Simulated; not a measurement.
# TiH3 (doublet): from Hartree-Fock to the top rungs at distance Ti1–H3 = 1.731 Å, def2-SVP, part 2 of 2

Gaussian basis; def2-SVP, core rule «outside noble gas», up to 9 orbitals frozen.

## 10. CCSDTQ on UHF

The input, in.yaml:

```yaml
crystal:
  periodic: [false, false, false]
  atoms:
    - {symbol: Ti, position_ang: [0.000000, 0.000000, 0.000000]}
    - {symbol: H, position_ang: [1.731170, 0.013694, 0.006467]}
    - {symbol: H, position_ang: [-0.877440, 1.492400, -0.004533]}
    - {symbol: H, position_ang: [-0.853730, -1.506094, -0.001933]}
basis:
  gaussian: {orbitals: def2-SVP}
magnetization: {spin_polarized: true, initial_magnetization: 1}
correlation: {method: ccsdtq, electrons: outside_noble_gas}
```

Run with:

```sh
> dft run in.yaml --threads 2 --pin off --events-out ev --progress --plain --max-ram 34560MiB --backend cuda --devices 0, --max-vram 37GiB
```

Output, shortened:

```text
Functional definition: HF
  name "HF"
  cite "Fock, Z. Phys. 61, 126 (1930) doi:10.1007/BF01340294"
  parent pbe
[...]
899 factors; integrals over basis functions are off by at most 1.2e-7 eV
[...]
mean field -23128.60781142 eV, -849.9606599363 hartree, gradient 1.7e-6 eV, S^2 0.775216; 28 other end points of the search recorded, 0 dependent functions left out
determinant -23128.60781142 eV, -849.9606599363 hartree, with singles and doubles -23131.81082912 eV, -850.0783686656 hartree
determinant -23128.52391303 eV, -849.9575767274 hartree, with singles and doubles -23131.66721914 eV, -850.0730910961 hartree
determinant -23128.52315463 eV, -849.9575488565 hartree, with singles and doubles -23131.66697889 eV, -850.0730822673 hartree
determinant -23126.95856500 eV, -849.9000512481 hartree, with singles and doubles -23130.11722782 eV, -850.0161299659 hartree
[...]
determinant -23125.15148891 eV, -849.8336424267 hartree, with singles and doubles -23127.72436054 eV, -849.9281937151 hartree
determinant -23128.60781142 eV, -849.9606599363 hartree, with singles and doubles -23131.81330619 eV, -850.0784596965 hartree
determinant -23128.52391303 eV, -849.9575767274 hartree, with singles and doubles -23131.66937376 eV, -850.0731702771 hartree
determinant -23128.52315463 eV, -849.9575488565 hartree, with singles and doubles -23131.66900204 eV, -850.0731566167 hartree
9 core orbitals not correlated: weight in the atoms' cores, before any rotation towards them, 0.999 or more for the frozen orbitals, at most 0.000 for the correlated occupied ones
reference -23128.60781142 eV, -849.9606599363 hartree; 4, 3 occupied and 33, 34 virtual orbitals, 899 factors
second order -2.41058910 eV of doubles, -0.00000000 eV of singles
cycle   1  -2.86286835 eV  change   -4.5e-1 eV  update   8.6e-2
[...]
cycle  22  -3.36299868 eV  change   -4.0e-7 eV  update   5.6e-7
Total energy: -23131.97081010 eV, -850.0842478582 hartree
```

Run time: 18 s. Hardware: 1 × H100 (card shared with other runs) with 2 threads of AMD EPYC 7R13, shared host; peak host memory 0.87 GiB.

From the report: ⟨S²⟩ of the determinant 0.775 (pure doublet: 0.75); correlation -3.3630 eV; T1 0.041; largest double amplitude 0.05.

## 11. CASSCF and MRCISD+Q, 3 electrons in 3 orbitals

in.yaml: that of step 10 with these lines changed.

```diff
@@ -9,3 +9,3 @@
   gaussian: {orbitals: def2-SVP}
-magnetization: {spin_polarized: true, initial_magnetization: 1}
-correlation: {method: ccsdtq, electrons: outside_noble_gas}
+magnetization: {spin_polarized: false, initial_magnetization: 1}
+correlation: {method: fic_mrcisd_q, electrons: outside_noble_gas, active_space: {window: {electrons: 3, orbitals: 3}}}
```

Run with:

```sh
> dft run in.yaml --threads 1 --pin off --events-out ev --progress --plain --max-ram 2880MiB --backend cpu
```

Output, shortened:

```text
Functional definition: HF
  name "HF"
  cite "Fock, Z. Phys. 61, 126 (1930) doi:10.1007/BF01340294"
  parent pbe
[...]
509 factors; integrals over basis functions are off by at most 1.7e-3 eV
[...]
mean field -23128.52619442 eV, -849.9576605669 hartree, gradient 4.8e-6 eV, S^2 0.750000; 12 other end points of the search recorded, 0 dependent functions left out
reference -23128.52619442 eV, -849.9576605669 hartree; 13, 12 occupied and 33, 34 virtual orbitals, 509 factors
state -23128.99127793 eV, -849.9747520706 hartree
contracted CI cycle   1: correlation 0.00000000 eV, 0.0000000000 hartree, residual 1.22e1 eV
contracted CI cycle   2: correlation -2.51672626 eV, -0.0924879840 hartree, residual 2.40e0 eV
contracted CI cycle   3: correlation -2.66841242 eV, -0.0980623478 hartree, residual 1.04e0 eV
contracted CI cycle   4: correlation -2.70064986 eV, -0.0992470519 hartree, residual 4.54e-1 eV
contracted CI cycle   5: correlation -2.70605079 eV, -0.0994455323 hartree, residual 1.77e-1 eV
contracted CI cycle   6: correlation -2.70681171 eV, -0.0994734957 hartree, residual 8.70e-2 eV
contracted CI cycle   7: correlation -2.70702677 eV, -0.0994813990 hartree, residual 4.18e-2 eV
contracted CI cycle   8: correlation -2.70708645 eV, -0.0994835921 hartree, residual 2.79e-2 eV
contracted CI cycle   9: correlation -2.70711006 eV, -0.0994844596 hartree, residual 1.63e-2 eV
contracted CI cycle  10: correlation -2.70711670 eV, -0.0994847037 hartree, residual 8.23e-3 eV
contracted CI cycle  11: correlation -2.70711852 eV, -0.0994847708 hartree, residual 4.21e-3 eV
contracted CI cycle  12: correlation -2.70711905 eV, -0.0994847900 hartree, residual 2.35e-3 eV
contracted CI cycle  13: correlation -2.70711918 eV, -0.0994847951 hartree, residual 1.23e-3 eV
state -23128.99127793 eV, -849.9747520706 hartree; corrected -23131.92190103 eV, -850.0824504829 hartree
Total energy: -23131.92190103 eV, -850.0824504829 hartree
```

Wall time 3.9 s (1 thread of AMD EPYC 7R13, shared host).

From the report: 9 determinants; active occupations 1.96, 1.00, 0.04.

## 12. CASSCF and NEVPT2, 3 electrons in 3 orbitals

in.yaml: that of step 11 with these lines changed.

```diff
@@ -10,2 +10,2 @@
 magnetization: {spin_polarized: false, initial_magnetization: 1}
-correlation: {method: fic_mrcisd_q, electrons: outside_noble_gas, active_space: {window: {electrons: 3, orbitals: 3}}}
+correlation: {method: sc_nevpt2, electrons: outside_noble_gas, active_space: {window: {electrons: 3, orbitals: 3}}}
```

Launched as before.

Output, shortened:

```text
Functional definition: HF
  name "HF"
  cite "Fock, Z. Phys. 61, 126 (1930) doi:10.1007/BF01340294"
  parent pbe
[...]
509 factors; integrals over basis functions are off by at most 1.7e-3 eV
[...]
mean field -23128.52619442 eV, -849.9576605669 hartree, gradient 4.8e-6 eV, S^2 0.750000; 12 other end points of the search recorded, 0 dependent functions left out
reference -23128.52619442 eV, -849.9576605669 hartree; 13, 12 occupied and 33, 34 virtual orbitals, 509 factors
state -23128.99127793 eV, -849.9747520706 hartree
state -23128.99127793 eV, -849.9747520706 hartree; corrected -23131.04549595 eV, -850.0502431905 hartree
Total energy: -23131.04549595 eV, -850.0502431905 hartree
```

Run time: 4.2 s. Hardware: 1 thread of AMD EPYC 7R13, shared host.

From the report: 9 determinants; active occupations 1.96, 1.00, 0.04.

## 13. Full CI

in.yaml: that of step 12 with these lines changed.

```diff
@@ -10,2 +10,2 @@
 magnetization: {spin_polarized: false, initial_magnetization: 1}
-correlation: {method: sc_nevpt2, electrons: outside_noble_gas, active_space: {window: {electrons: 3, orbitals: 3}}}
+correlation: {method: fci, electrons: outside_noble_gas}
```

Run with:

```sh
> dft run in.yaml --threads 2 --pin off --events-out ev --progress --plain --max-ram 34560MiB --backend cuda --devices 0, --max-vram 37GiB
```

Output, shortened:

```text
Functional definition: HF
  name "HF"
  cite "Fock, Z. Phys. 61, 126 (1930) doi:10.1007/BF01340294"
  parent pbe
[...]
899 factors; integrals over basis functions are off by at most 1.2e-7 eV
[...]
mean field -23128.52621903 eV, -849.9576614713 hartree, gradient 4.8e-6 eV, S^2 0.750000; 12 other end points of the search recorded, 0 dependent functions left out
[...]
determinant -23128.52621903 eV, -849.9576614713 hartree, with singles and doubles -23131.78211470 eV, -850.0773134303 hartree
determinant -23128.45490057 eV, -849.9550405660 hartree, with singles and doubles -23131.62681476 eV, -850.0716062628 hartree
determinant -23128.52621903 eV, -849.9576614713 hartree, with singles and doubles -23131.78347187 eV, -850.0773633052 hartree
determinant -23128.45490057 eV, -849.9550405660 hartree, with singles and doubles -23131.62892605 eV, -850.0716838511 hartree
9 core orbitals not correlated: weight in the atoms' cores, before any rotation towards them, 0.999 or more for the frozen orbitals, at most 0.000 for the correlated occupied ones
reference -23128.52621903 eV, -849.9576614713 hartree; 4, 3 occupied and 33, 34 virtual orbitals, 899 factors
state -23131.93940721 eV, -850.0830938233 hartree
Total energy: -23131.93940721 eV, -850.0830938233 hartree
```

It took 30 s on 1 × H100 (card shared with other runs) with 2 threads of AMD EPYC 7R13, shared host; peak host memory 1.1 GiB.

From the report: 128,313,576 determinants, symmetry A1.

## 14. How many determinants matter

Natural occupations of the FCI state about the gap (report; correlated orbitals 1 to 10): 1.953, 1.926, 1.926, 0.984, 0.050, 0.050, 0.035, 0.008, 0.008, 0.008. The count of effectively unpaired electrons, Σ n²(2 − n)², is 1.07; a single determinant of this spin has 1.

## 15. The ladder

The yardstick is full CI for this spin, exact in this basis with these frozen cores. Rows without a time are mean-field rows or come out of runs for another level: lower rungs of the coupled-cluster runs, CASSCF and MRCISD of the multireference runs, or the Hartree-Fock search. The times of RCCSD(T), UCCSD(T) include forces.

Differences are taken before rounding.

| method | energy from the lowest ROHF (meV) | from FCI (meV) | time |
| --- | --- | --- | --- |
| ROHF | 0.0 | +3413.2 |  |
| UHF | -81.6 | +3331.6 |  |
| RMP2 | -2447.0 | +966.2 |  |
| UMP2 | -2492.2 | +921.1 |  |
| CISD | -3099.7 | +313.5 | 3.1 s |
| RCCSD | -3257.9 | +155.3 |  |
| UCCSD | -3287.1 | +126.1 |  |
| RCCSD(T) | -3373.4 | +39.8 | 8 s |
| UCCSD(T) | -3400.3 | +12.9 | 12 s |
| RCCSDT | -3414.9 | -1.6 |  |
| UCCSDT | -3443.7 | -30.5 |  |
| CISDTQ | -3402.1 | +11.1 | 6 s (GPU) |
| RCCSDT(Q) | -3415.2 | -1.9 | 20 s |
| UCCSDT(Q) | -3448.7 | -35.5 | 29 s |
| RCCSDTQ | -3415.5 | -2.3 | 18 s (GPU) |
| UCCSDTQ | -3444.6 | -31.4 | 18 s (GPU) |
| CASSCF pair | -465.1 | +2948.1 |  |
| NEVPT2 pair | -2519.3 | +893.9 | 4.2 s |
| MRCISD pair | -3172.2 | +241.0 |  |
| MRCISD+Q pair | -3395.7 | +17.5 | 3.9 s |
| FCI | -3413.2 | 0 | 30 s (GPU) |

Some runs used a GPU and others CPU threads alone; cost is compared among the CPU runs only.

Among the levels timed on like hardware, those that no quicker one beats, quickest first: CISD (3.1 s, +313.5 meV); MRCISD+Q pair (3.9 s, +17.5 meV); UCCSD(T) (12 s, +12.9 meV); RCCSDT(Q) (20 s, -1.9 meV).

## 16. What came out

This closing draws on all 2 parts.

| quantity | value |
| --- | --- |
| FCI from the ROHF energy | -3.4132 eV |
| RMP2 from FCI | +966.2 meV |
| UMP2 from FCI | +921.1 meV |
| RCCSD from FCI | +155.3 meV |
| RCCSD(T) from FCI | +39.8 meV |
| UCCSD(T) from FCI | +12.9 meV |
| RCCSDT(Q) from FCI | -1.9 meV |
| UCCSDT(Q) from FCI | -35.5 meV |
| NEVPT2 pair from FCI | +893.9 meV |
| MRCISD+Q pair from FCI | +17.5 meV |
| levels within 1 kcal/mol (43 meV) | RCCSD(T), UCCSD(T), RCCSDT, UCCSDT, CISDTQ, RCCSDT(Q), UCCSDT(Q), RCCSDTQ, UCCSDTQ, MRCISD+Q pair |
| T1 diagnostic | 0.045 |
| effectively unpaired electrons | 1.07 |

What this shows: RCCSD(T) lands +39.8 meV from the yardstick (1.2 % of the correlation energy). CCSD(T) misses by +39.8 meV on the restricted determinant and by +12.9 meV on the unrestricted one; the two need not hold the same state or core. UCCSDT, UCCSDT(Q), RCCSDTQ, UCCSDTQ fall below full CI: unrestricted runs freeze a spin-polarised core, another one than full CI's, and coupled cluster isn't variational. The occupations are near whole numbers, but T1 = 0.045 shows that the orbitals relax strongly. Of the multireference levels listed MRCISD+Q pair comes nearest in total energy (+17.5 meV), which doesn't show that its space is the better one. These misses are within one basis, not against nature; the frozen cores of restricted and unrestricted runs differ, which can shift their rows.

Levels on UHF freeze UHF's core orbitals, full CI those of ROHF, so the U rows can settle a little off it for that reason alone.

With open shells the CI space here admits some higher excitations, so it is larger than plain CISD.

RCCSDT(Q) reaches 1.9 meV from the reference in 20 s; the quickest level in the cost chart, CISD, takes 3.1 s and misses by 313.5 meV.
